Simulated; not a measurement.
# CHGeN (singlet): correlated methods under varied settings, part 2 of 2

Gaussian basis; the settings change from run to run. Earlier steps stand in the parts before.

## 7. BCCD(T) on UHF/cc-pVDZ

in.yaml reads:

```yaml
crystal:
  periodic: [false, false, false]
  atoms:
    - {symbol: C, position_ang: [0.000000, -0.784995, 1.378769]}
    - {symbol: N, position_ang: [0.000000, 0.418069, 1.625258]}
    - {symbol: Ge, position_ang: [0.000000, 0.035580, -0.575618]}
    - {symbol: H, position_ang: [0.000000, 0.980237, 2.468801]}
basis:
  gaussian: {orbitals: cc-pVDZ}
magnetization: {spin_polarized: true, initial_magnetization: 0}
correlation: {method: bccd_t, electrons: outside_noble_gas}
```

Started as:

```console
dft run in.yaml --threads 1 --pin off --events-out ev --progress --plain --max-ram 2393MiB
```

Log:

```text
Functional definition: HF
  name "HF"
  cite "Fock, Z. Phys. 61, 126 (1930) doi:10.1007/BF01340294"
  parent pbe
  exchange = exact_x
  correlation = 0
643 factors; integrals over basis functions are off by at most 1.4e-3 eV
mean field evaluation 1: about -58994.5474 eV, gradient 1.9e1 eV
mean field evaluation 2: about -58994.5499 eV, gradient 1.9e1 eV
mean field evaluation 4: about -58996.9938 eV, gradient 2.2e0 eV
mean field evaluation 8: about -58997.0465 eV, gradient 4.6e-2 eV
mean field evaluation 16: about -58997.1246 eV, gradient 6.3e-1 eV
mean field evaluation 32: about -58997.8256 eV, gradient 2.2e-6 eV
mean field evaluation 64: about -58997.0465 eV, gradient 7.6e-3 eV
mean field evaluation 96: about -58997.2640 eV, gradient 7.2e-2 eV
mean field evaluation 128: about -58997.2641 eV, gradient 2.2e-2 eV
mean field evaluation 160: about -58997.0504 eV, gradient 1.7e-1 eV
mean field evaluation 192: about -58997.2401 eV, gradient 5.9e-1 eV
mean field evaluation 224: about -58994.6110 eV, gradient 8.0e0 eV
mean field evaluation 256: about -58995.4060 eV, gradient 6.1e-1 eV
mean field evaluation 288: about -58995.0244 eV, gradient 2.8e-2 eV
mean field evaluation 320: about -58994.7073 eV, gradient 1.2e-2 eV
mean field evaluation 352: about -58994.9137 eV, gradient 4.0e-1 eV
mean field evaluation 384: about -58994.9274 eV, gradient 8.4e-2 eV
mean field evaluation 416: about -58997.8256 eV, gradient 3.6e-4 eV
mean field evaluation 448: about -58995.9135 eV, gradient 3.8e0 eV
mean field evaluation 480: about -58993.8360 eV, gradient 3.9e-3 eV
mean field evaluation 512: about -58995.0244 eV, gradient 1.8e-3 eV
mean field evaluation 544: about -58995.3019 eV, gradient 2.5e0 eV
mean field evaluation 576: about -58994.9255 eV, gradient 1.9e-1 eV
mean field evaluation 608: about -58997.8256 eV, gradient 1.6e-2 eV
mean field evaluation 640: about -58997.2621 eV, gradient 1.6e-1 eV
mean field evaluation 672: about -58995.0242 eV, gradient 2.1e-2 eV
mean field evaluation 704: about -58996.3109 eV, gradient 3.5e0 eV
mean field evaluation 736: about -58997.2639 eV, gradient 9.6e-2 eV
mean field evaluation 768: about -58995.0746 eV, gradient 6.2e0 eV
mean field evaluation 800: about -58994.9297 eV, gradient 4.8e-3 eV
mean field evaluation 832: about -58994.4627 eV, gradient 4.0e0 eV
mean field -58997.82561070 eV, -2168.1301010307 hartree, gradient 2.0e-6 eV, S^2 1.064686; 18 other end points of the search recorded, 0 dependent functions left out
determinant -58997.82561070 eV, -2168.1301010307 hartree, with singles and doubles -59007.47761634 eV, -2168.4848056957 hartree
determinant -58997.26415508 eV, -2168.1094679173 hartree, with singles and doubles -59007.34635387 eV, -2168.4799818889 hartree
determinant -58997.04645513 eV, -2168.1014675918 hartree, with singles and doubles -59007.43901863 eV, -2168.4833872560 hartree
determinant -58995.42734049 eV, -2168.0419662263 hartree, with singles and doubles -59005.47762839 eV, -2168.4113074943 hartree
determinant -58995.02442453 eV, -2168.0271593378 hartree, with singles and doubles -59005.33172483 eV, -2168.4059456371 hartree
determinant -58994.92966901 eV, -2168.0236771366 hartree, with singles and doubles -59004.78024334 eV, -2168.3856790663 hartree
determinant -58994.70730867 eV, -2168.0155055446 hartree, with singles and doubles -59004.61215429 eV, -2168.3795019076 hartree
determinant -58997.82561070 eV, -2168.1301010307 hartree, with singles and doubles -59007.48045524 eV, -2168.4849100234 hartree
determinant -58997.26415508 eV, -2168.1094679173 hartree, with singles and doubles -59007.39339099 eV, -2168.4817104710 hartree
determinant -58997.04645513 eV, -2168.1014675918 hartree, with singles and doubles -59007.43948598 eV, -2168.4834044308 hartree
16 core orbitals not correlated: weight in the atoms' cores, before any rotation towards them, 0.999 or more for the frozen orbitals, at most 0.001 for the correlated occupied ones
reference -58997.04645513 eV, -2168.1014675918 hartree; 7, 7 occupied and 37, 37 virtual orbitals, 643 factors
second order -9.71748185 eV of doubles, -0.00000000 eV of singles
cycle   1  -10.34862205 eV  change    4.4e-2 eV  update   1.4e-2
cycle   2  -10.35857864 eV  change   -1.0e-2 eV  update   5.7e-3
cycle   3  -10.35984476 eV  change   -1.3e-3 eV  update   1.6e-3
cycle   4  -10.35830502 eV  change    1.5e-3 eV  update   5.2e-4
cycle   5  -10.35833853 eV  change   -3.4e-5 eV  update   2.6e-4
cycle   6  -10.35856284 eV  change   -2.2e-4 eV  update   1.2e-4
cycle   7  -10.35848996 eV  change    7.3e-5 eV  update   5.5e-5
cycle   8  -10.35848853 eV  change    1.4e-6 eV  update   2.0e-5
cycle   9  -10.35848431 eV  change    4.2e-6 eV  update   7.9e-6
perturbative correction -0.55165187 eV, -0.0202728325 hartree
Total energy: -59007.95659132 eV, -2168.5024077015 hartree
```

Run time: 27 s. Hardware: 1 thread of Arm Neoverse V2, shared host.

From the report: ⟨S²⟩ of the determinant 0.000 (pure singlet: 0.00); correlation -10.9101 eV; largest double amplitude 0.11.

## 8. CCSD(T) on RHF/STO-3G

Edit in.yaml of step 7 so:

```diff
@@ -8,4 +8,4 @@
 basis:
-  gaussian: {orbitals: cc-pVDZ}
-magnetization: {spin_polarized: true, initial_magnetization: 0}
-correlation: {method: bccd_t, electrons: outside_noble_gas}
+  gaussian: {orbitals: STO-3G}
+magnetization: {spin_polarized: false}
+correlation: {method: ccsd_t, electrons: valence}
```

Launched as before.

Log:

```text
Functional definition: HF
  name "HF"
  cite "Fock, Z. Phys. 61, 126 (1930) doi:10.1007/BF01340294"
  parent pbe
  exchange = exact_x
  correlation = 0
325 factors; integrals over basis functions are off by at most 2.9e-5 eV
mean field evaluation 1: about -58320.2200 eV, gradient 1.1e1 eV
mean field evaluation 2: about -58320.2757 eV, gradient 1.1e1 eV
mean field evaluation 4: about -58320.9277 eV, gradient 1.2e0 eV
mean field evaluation 8: about -58320.9424 eV, gradient 1.6e-4 eV
mean field evaluation 16: about -58320.8791 eV, gradient 1.2e0 eV
mean field evaluation 32: about -58319.7802 eV, gradient 4.3e0 eV
mean field evaluation 64: about -58318.2598 eV, gradient 2.3e0 eV
mean field evaluation 96: about -58320.9419 eV, gradient 3.1e-4 eV
mean field -58320.94192947 eV, -2143.2550845538 hartree, gradient 2.4e-6 eV, S^2 0.000000; 3 other end points of the search recorded, 0 dependent functions left out; unrestricted orbitals would lower it
determinant -58320.94192947 eV, -2143.2550845538 hartree, with singles and doubles -58325.98408479 eV, -2143.4403803439 hartree
determinant -58318.27982131 eV, -2143.1572538833 hartree, with singles and doubles -58323.25668171 eV, -2143.3401501295 hartree
11 core orbitals not correlated: weight in the atoms' cores, before any rotation towards them, 1.000 or more for the frozen orbitals, at most 0.000 for the correlated occupied ones
reference -58320.94192947 eV, -2143.2550845538 hartree; 12, 12 occupied and 6, 6 virtual orbitals, 325 factors
second order -4.23095786 eV of doubles, -0.00000000 eV of singles
cycle   1  -5.04115842 eV  change    1.0e-3 eV  update   2.1e-3
cycle   2  -5.04108272 eV  change    7.6e-5 eV  update   1.3e-3
cycle   3  -5.04047330 eV  change    6.1e-4 eV  update   9.3e-4
cycle   4  -5.04025541 eV  change    2.2e-4 eV  update   3.5e-4
cycle   5  -5.04067917 eV  change   -4.2e-4 eV  update   1.8e-4
cycle   6  -5.04095363 eV  change   -2.7e-4 eV  update   6.2e-5
cycle   7  -5.04102606 eV  change   -7.2e-5 eV  update   2.9e-5
cycle   8  -5.04102946 eV  change   -3.4e-6 eV  update   1.5e-5
perturbative correction -0.22708098 eV, -0.0083450723 hartree
Total energy: -58326.21003992 eV, -2143.4486840420 hartree
```

It took 0.57 s on 1 thread of Arm Neoverse V2, shared host.

From the report: correlation -5.2681 eV; T1 0.025; largest double amplitude 0.17.

## 9. BCCD(T) on UHF/6-31G

Edit in.yaml of step 8 so:

```diff
@@ -8,4 +8,7 @@
 basis:
-  gaussian: {orbitals: STO-3G}
-magnetization: {spin_polarized: false}
-correlation: {method: ccsd_t, electrons: valence}
+  gaussian: {orbitals: 6-31G}
+magnetization: {spin_polarized: true, initial_magnetization: 0}
+hamiltonian: {pseudopotentials: {relativity: scalar}}
+correlation: {method: bccd_t, electrons: outside_noble_gas}
+accuracy: high
+output: {forces: true}
```

Same command.

Log:

```text
Functional definition: HF
  name "HF"
  cite "Fock, Z. Phys. 61, 126 (1930) doi:10.1007/BF01340294"
  parent pbe
  exchange = exact_x
  correlation = 0
970 factors; integrals over basis functions are off by at most 4.7e-9 eV
mean field evaluation 1: about -59459.3114 eV, gradient 1.7e1 eV
mean field evaluation 2: about -59459.3954 eV, gradient 1.7e1 eV
mean field evaluation 4: about -59461.2384 eV, gradient 2.1e0 eV
mean field evaluation 8: about -59461.2793 eV, gradient 2.2e-3 eV
mean field evaluation 16: about -59461.3595 eV, gradient 6.3e-1 eV
mean field evaluation 32: about -59462.0244 eV, gradient 8.4e-1 eV
mean field evaluation 64: about -59462.0394 eV, gradient 1.0e-5 eV
mean field evaluation 96: about -59458.5159 eV, gradient 1.6e1 eV
mean field evaluation 128: about -59462.0394 eV, gradient 3.1e-8 eV
mean field evaluation 160: about -59461.7184 eV, gradient 9.5e-1 eV
mean field evaluation 192: about -59461.6752 eV, gradient 2.4e0 eV
mean field evaluation 224: about -59457.0106 eV, gradient 1.5e1 eV
mean field evaluation 256: about -59461.2793 eV, gradient 4.7e-3 eV
mean field evaluation 288: about -59461.4465 eV, gradient 2.6e-1 eV
mean field evaluation 320: about -59459.3192 eV, gradient 1.0e-2 eV
mean field evaluation 352: about -59462.0394 eV, gradient 6.5e-4 eV
mean field evaluation 384: about -59459.6535 eV, gradient 5.1e-4 eV
mean field evaluation 416: about -59459.3192 eV, gradient 1.5e-3 eV
mean field evaluation 448: about -59459.2896 eV, gradient 4.1e-3 eV
mean field evaluation 480: about -59459.2896 eV, gradient 6.2e-4 eV
mean field evaluation 512: about -59458.8023 eV, gradient 7.8e-3 eV
mean field evaluation 544: about -59458.6678 eV, gradient 7.3e0 eV
mean field evaluation 576: about -59458.7316 eV, gradient 7.4e0 eV
mean field evaluation 608: about -59458.8010 eV, gradient 9.9e-2 eV
mean field evaluation 640: about -59458.6869 eV, gradient 7.3e-1 eV
mean field evaluation 672: about -59459.2893 eV, gradient 4.0e-2 eV
mean field evaluation 704: about -59462.0248 eV, gradient 4.3e-1 eV
mean field evaluation 736: about -59458.4663 eV, gradient 9.9e0 eV
mean field evaluation 768: about -59459.6207 eV, gradient 5.3e-1 eV
mean field evaluation 800: about -59459.2826 eV, gradient 2.0e-1 eV
mean field evaluation 832: about -59458.5829 eV, gradient 7.5e0 eV
mean field evaluation 864: about -59462.0339 eV, gradient 3.1e-1 eV
mean field evaluation 896: about -59461.4523 eV, gradient 1.1e-2 eV
mean field evaluation 928: about -59459.3191 eV, gradient 2.0e-2 eV
mean field evaluation 960: about -59461.4523 eV, gradient 2.7e-2 eV
mean field evaluation 992: about -59461.4523 eV, gradient 1.1e-3 eV
mean field evaluation 1024: about -59459.4450 eV, gradient 2.3e0 eV
mean field evaluation 1056: about -59455.5802 eV, gradient 1.1e1 eV
mean field evaluation 1088: about -59459.2505 eV, gradient 5.2e-1 eV
mean field evaluation 1120: about -59460.9779 eV, gradient 8.7e0 eV
mean field evaluation 1152: about -59462.0379 eV, gradient 1.3e-1 eV
mean field evaluation 1184: about -59458.9071 eV, gradient 1.6e0 eV
mean field evaluation 1216: about -59457.7803 eV, gradient 4.1e0 eV
mean field evaluation 1248: about -59459.3747 eV, gradient 4.3e0 eV
mean field evaluation 1280: about -59459.2896 eV, gradient 8.7e-4 eV
mean field -59462.03935607 eV, -2185.1896415177 hartree, gradient 2.0e-8 eV, S^2 1.054289; 18 other end points of the search recorded, 0 dependent functions left out
determinant -59462.03935607 eV, -2185.1896415177 hartree, with singles and doubles -59468.53874413 eV, -2185.4284896236 hartree
determinant -59461.45234568 eV, -2185.1680692836 hartree, with singles and doubles -59468.36460912 eV, -2185.4220902800 hartree
determinant -59461.27927018 eV, -2185.1617088765 hartree, with singles and doubles -59468.43401190 eV, -2185.4246407851 hartree
determinant -59459.65351357 eV, -2185.1019634230 hartree, with singles and doubles -59466.53318003 eV, -2185.3547865022 hartree
determinant -59459.31923840 eV, -2185.0896790371 hartree, with singles and doubles -59466.33179040 eV, -2185.3473855697 hartree
determinant -59459.28959716 eV, -2185.0885897417 hartree, with singles and doubles -59465.80029572 eV, -2185.3278535005 hartree
determinant -59458.80229136 eV, -2185.0706815837 hartree, with singles and doubles -59465.62176086 eV, -2185.3212924655 hartree
determinant -59458.67422006 eV, -2185.0659750504 hartree, with singles and doubles -59465.27672321 eV, -2185.3086125659 hartree
determinant -59462.03935607 eV, -2185.1896415177 hartree, with singles and doubles -59468.54342573 eV, -2185.4286616691 hartree
determinant -59461.45234568 eV, -2185.1680692836 hartree, with singles and doubles -59468.40902037 eV, -2185.4237223633 hartree
determinant -59461.27927018 eV, -2185.1617088765 hartree, with singles and doubles -59468.43331123 eV, -2185.4246150357 hartree
16 core orbitals not correlated: weight in the atoms' cores, before any rotation towards them, 0.997 or more for the frozen orbitals, at most 0.003 for the correlated occupied ones
reference -59462.03935607 eV, -2185.1896415177 hartree; 7, 7 occupied and 26, 26 virtual orbitals, 970 factors
second order -5.87032633 eV of doubles, -0.00000000 eV of singles
cycle   1  -6.45775176 eV  change    4.6e-2 eV  update   2.0e-2
cycle   2  -6.46460254 eV  change   -6.9e-3 eV  update   6.7e-3
cycle   3  -6.46660948 eV  change   -2.0e-3 eV  update   3.0e-3
cycle   4  -6.46368522 eV  change    2.9e-3 eV  update   1.6e-3
cycle   5  -6.46440234 eV  change   -7.2e-4 eV  update   9.5e-4
cycle   6  -6.46454526 eV  change   -1.4e-4 eV  update   5.1e-4
cycle   7  -6.46446091 eV  change    8.4e-5 eV  update   3.4e-4
cycle   8  -6.46462549 eV  change   -1.6e-4 eV  update   2.4e-4
cycle   9  -6.46476851 eV  change   -1.4e-4 eV  update   1.7e-4
cycle  10  -6.46480733 eV  change   -3.9e-5 eV  update   1.0e-4
cycle  11  -6.46488137 eV  change   -7.4e-5 eV  update   6.1e-5
cycle  12  -6.46487767 eV  change    3.7e-6 eV  update   3.4e-5
cycle  13  -6.46490175 eV  change   -2.4e-5 eV  update   1.8e-5
cycle  14  -6.46490079 eV  change    9.6e-7 eV  update   8.6e-6
cycle  15  -6.46490199 eV  change   -1.2e-6 eV  update   4.0e-6
cycle  16  -6.46490197 eV  change    1.8e-8 eV  update   1.9e-6
cycle  17  -6.46490141 eV  change    5.6e-7 eV  update   1.1e-6
cycle  18  -6.46490198 eV  change   -5.6e-7 eV  update   7.1e-7
cycle  19  -6.46490205 eV  change   -7.6e-8 eV  update   4.2e-7
cycle  20  -6.46490198 eV  change    6.8e-8 eV  update   2.6e-7
cycle  21  -6.46490198 eV  change    3.4e-9 eV  update   2.0e-7
cycle  22  -6.46490202 eV  change   -3.5e-8 eV  update   1.6e-7
cycle  23  -6.46490185 eV  change    1.6e-7 eV  update   1.2e-7
cycle  24  -6.46490190 eV  change   -4.7e-8 eV  update   9.0e-8
cycle  25  -6.46490181 eV  change    8.5e-8 eV  update   6.3e-8
cycle  26  -6.46490184 eV  change   -2.9e-8 eV  update   4.2e-8
cycle  27  -6.46490160 eV  change    2.4e-7 eV  update   1.2e-7
cycle  28  -6.46490164 eV  change   -4.0e-8 eV  update   7.2e-8
cycle  29  -6.46490163 eV  change    1.6e-8 eV  update   3.4e-8
cycle  30  -6.46490164 eV  change   -1.3e-8 eV  update   2.1e-8
cycle  31  -6.46490164 eV  change  -3.7e-10 eV  update   9.2e-9
cycle  32  -6.46490165 eV  change   -4.2e-9 eV  update   5.1e-9
cycle  33  -6.46490165 eV  change   -2.0e-9 eV  update   2.2e-9
cycle  34  -6.46490165 eV  change   5.0e-12 eV  update   1.1e-9
perturbative correction -0.31638720 eV, -0.0116270151 hartree
WARN: the results are in doubt because among natural orbitals full CI differs from the method by +0.181 eV
the calculation of the forces begins
Total energy: -59468.82064492 eV, -2185.4388492863 hartree
Relativity: scalar
Atom 0 at     0.000000    -0.784995     1.378769 Å, force    -0.000000    -3.477075    -0.243973 eV/Å
Atom 1 at     0.000000     0.418069     1.625258 Å, force     0.000000     3.072241     1.056735 eV/Å
Atom 2 at     0.000000     0.035580    -0.575618 Å, force     0.000000     0.150149    -0.957842 eV/Å
Atom 3 at     0.000000     0.980237     2.468801 Å, force     0.000000     0.254685     0.145080 eV/Å
Dipole moment:    -0.000000     0.252881     0.355007 e Å
In doubt: among natural orbitals full CI differs from the method by +0.181 eV
```

Run time: 33 s. Hardware: 1 thread of Arm Neoverse V2, shared host.

From the report: ⟨S²⟩ of the determinant 1.054 (pure singlet: 0.00); correlation -6.7813 eV; largest double amplitude 0.10. The determinant is far from a pure spin state, so its energy mixes those of several spin states (harmless only where they are near-degenerate, as at dissociation). Mind the lines of doubt at the end of the log.

## 10. CCSD on RHF/STO-3G

Edit in.yaml of step 9 so:

```diff
@@ -8,6 +8,5 @@
 basis:
-  gaussian: {orbitals: 6-31G}
-magnetization: {spin_polarized: true, initial_magnetization: 0}
-hamiltonian: {pseudopotentials: {relativity: scalar}}
-correlation: {method: bccd_t, electrons: outside_noble_gas}
+  gaussian: {orbitals: STO-3G}
+magnetization: {spin_polarized: false}
+correlation: {method: ccsd, electrons: valence, diis_vectors: 4}
 accuracy: high
```

The command is unchanged.

Log:

```text
Functional definition: HF
  name "HF"
  cite "Fock, Z. Phys. 61, 126 (1930) doi:10.1007/BF01340294"
  parent pbe
  exchange = exact_x
  correlation = 0
438 factors; integrals over basis functions are off by at most 4.7e-9 eV
mean field evaluation 1: about -58320.1999 eV, gradient 1.1e1 eV
mean field evaluation 2: about -58320.2782 eV, gradient 1.1e1 eV
mean field evaluation 4: about -58320.9281 eV, gradient 1.2e0 eV
mean field evaluation 8: about -58320.9427 eV, gradient 1.4e-4 eV
mean field evaluation 16: about -58320.8580 eV, gradient 1.2e0 eV
mean field evaluation 32: about -58318.5841 eV, gradient 2.4e0 eV
mean field evaluation 64: about -58301.1125 eV, gradient 2.9e1 eV
mean field evaluation 96: about -58320.9473 eV, gradient 3.5e-1 eV
mean field -58320.94217160 eV, -2143.2550934519 hartree, gradient 8.5e-8 eV, S^2 0.000000; 3 other end points of the search recorded, 0 dependent functions left out; unrestricted orbitals would lower it
determinant -58320.94217160 eV, -2143.2550934519 hartree, with singles and doubles -58325.98434592 eV, -2143.4403899405 hartree
determinant -58318.28007458 eV, -2143.1572631907 hartree, with singles and doubles -58323.25693690 eV, -2143.3401595076 hartree
11 core orbitals not correlated: weight in the atoms' cores, before any rotation towards them, 1.000 or more for the frozen orbitals, at most 0.000 for the correlated occupied ones
reference -58320.94217160 eV, -2143.2550934519 hartree; 12, 12 occupied and 6, 6 virtual orbitals, 438 factors
second order -4.23098311 eV of doubles, -0.00000000 eV of singles
cycle   1  -5.04117789 eV  change    1.0e-3 eV  update   2.1e-3
cycle   2  -5.04110225 eV  change    7.6e-5 eV  update   1.3e-3
cycle   3  -5.04049270 eV  change    6.1e-4 eV  update   9.3e-4
cycle   4  -5.04027496 eV  change    2.2e-4 eV  update   3.5e-4
cycle   5  -5.04069903 eV  change   -4.2e-4 eV  update   1.8e-4
cycle   6  -5.04096865 eV  change   -2.7e-4 eV  update   6.2e-5
cycle   7  -5.04101969 eV  change   -5.1e-5 eV  update   2.9e-5
cycle   8  -5.04105574 eV  change   -3.6e-5 eV  update   1.7e-5
cycle   9  -5.04105535 eV  change    3.9e-7 eV  update   9.8e-6
cycle  10  -5.04104635 eV  change    9.0e-6 eV  update   5.9e-6
cycle  11  -5.04104074 eV  change    5.6e-6 eV  update   3.5e-6
cycle  12  -5.04103997 eV  change    7.7e-7 eV  update   1.8e-6
cycle  13  -5.04104046 eV  change   -4.8e-7 eV  update   1.0e-6
cycle  14  -5.04104168 eV  change   -1.2e-6 eV  update   5.7e-7
cycle  15  -5.04104227 eV  change   -5.9e-7 eV  update   3.3e-7
cycle  16  -5.04104245 eV  change   -1.8e-7 eV  update   1.8e-7
cycle  17  -5.04104257 eV  change   -1.2e-7 eV  update   9.1e-8
cycle  18  -5.04104249 eV  change    7.3e-8 eV  update   6.2e-8
cycle  19  -5.04104257 eV  change   -7.7e-8 eV  update   5.1e-8
cycle  20  -5.04104266 eV  change   -9.1e-8 eV  update   3.9e-8
cycle  21  -5.04104275 eV  change   -8.7e-8 eV  update   2.0e-7
cycle  22  -5.04104285 eV  change   -1.0e-7 eV  update   9.4e-8
cycle  23  -5.04104293 eV  change   -8.0e-8 eV  update   3.8e-8
cycle  24  -5.04104296 eV  change   -3.5e-8 eV  update   1.7e-8
cycle  25  -5.04104295 eV  change    8.8e-9 eV  update   9.9e-9
cycle  26  -5.04104295 eV  change   9.4e-10 eV  update   4.9e-9
cycle  27  -5.04104295 eV  change   7.7e-10 eV  update   2.6e-9
WARN: the results are in doubt because among natural orbitals full CI differs from the method by -0.111 eV
the calculation of the forces begins
Total energy: -58325.98321455 eV, -2143.4403483635 hartree
Atom 0 at     0.000000    -0.784995     1.378769 Å, force    -0.000000    -8.025711    -0.441755 eV/Å
Atom 1 at     0.000000     0.418069     1.625258 Å, force     0.000000     5.645252    -4.872015 eV/Å
Atom 2 at     0.000000     0.035580    -0.575618 Å, force    -0.000000     1.179028     3.304773 eV/Å
Atom 3 at     0.000000     0.980237     2.468801 Å, force    -0.000000     1.201431     2.008997 eV/Å
Dipole moment:     0.000000     0.402386    -0.054965 e Å
In doubt: among natural orbitals full CI differs from the method by -0.111 eV
```

Run time: 1.2 s. Hardware: 1 thread of Arm Neoverse V2, shared host.

From the report: correlation -5.0410 eV; T1 0.025; largest double amplitude 0.17. Mind the lines of doubt at the end of the log.

## 11. The runs in one table

 † marks a result that the program doubts.

```tsv
level	correlated	functions	energy (eV)	time
CCSD on RHF/cc-pVDZ	valence	60	-59007.8930	6 s
BCCD(T)/cc-pVDZ (on PBE0 orbitals)	outside noble gas	60	-59007.8026	9.5 s
CCSD on UHF/STO-3G †	valence	29	-58326.1530	3.8 s
CCSD on RHF/6-31G	outside noble gas	49	-58994.4887	0.57 s
CCSD(T) on RHF/cc-pVDZ	valence	60	-59008.4384	7 s
BCCD(T) on UHF/cc-pVDZ	outside noble gas	60	-59007.9566	27 s
CCSD(T) on RHF/STO-3G	valence	29	-58326.2100	0.57 s
BCCD(T) on UHF/6-31G (relativity set) †	outside noble gas	49	-59468.8206	33 s
CCSD on RHF/STO-3G †	valence	29	-58325.9832	1.2 s
```

## 12. Results

The summary covers parts 1 to 2.

| quantity | value |
| --- | --- |
| runs | 9 |
| quickest | CCSD on RHF/6-31G, 0.57 s |
| slowest | BCCD(T) on UHF/6-31G (relativity set) †, 33 s |

In words: Total energies in different bases, with other cores or another treatment of relativity can't be set against each other. BCCD(T) on UHF/6-31G (relativity set) † took 57 times as long as CCSD on RHF/6-31G; the jobs differ in more than the method.
